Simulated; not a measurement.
**Be⁺ in [He] 2s1: an all-electron calculation**

Wanted: eigenvalues, radial structure and energy terms of the beryllium ion Be+.

Program: a radial shooting solver on a logarithmic mesh, Libxc functionals. Level of theory: scalar-relativistic Kohn-Sham, LDA (Slater exchange, Perdew-Wang correlation), spin-polarised, spherical densities, point nucleus; open shells are filled with parallel spins first. These are calculated values, not measurements, unless marked.

## Step 1: The system

| Item | Value |
| --- | --- |
| element | beryllium (Z = 4) |
| charge | +1 |
| electrons | 3 |
| configuration | [He] 2s1 |

Outer shells as boxes (Hund's rule):

Be⁺
```
[He] core
2s [↑ ]
```

## Step 2: Self-consistent calculation

The run's settings:

```text
Z 4
configuration [He] 2s1
relativity scalar-relativistic
functional lda,pw
spin polarised
nucleus point
c 137.035999084
```

What does the calculation give?

**Answer**, as computed:

```
                        quantity                   value
                    total energy       -14.11746 hartree
exchange-correlation share of it                 16.41 %
                            −T/E                  0.9924
          highest occupied level       2s up, -14.301 eV
    most extended occupied level  2s up, <r> = 2.26 bohr
 radius at density 0.001 e/bohr³               3.45 bohr
    maxima of the radial density                       2
         ionisation energy, NIST        18.211 (exp.) eV
```

2 principal shells are occupied and 2 maxima appear in the radial density. Minus the highest eigenvalue, 14.301 eV, is 79 % of the tabulated ionisation energy (18.211 eV); the potential of a semilocal functional falls off too fast, so its top eigenvalue is too shallow. 

**Sources of the measured values.**

From NIST: ionisation energy of Be⁺ 18.2111 eV.

Time and hardware: the run behind this took 0.07 s of wall time on one thread (processor not recorded).
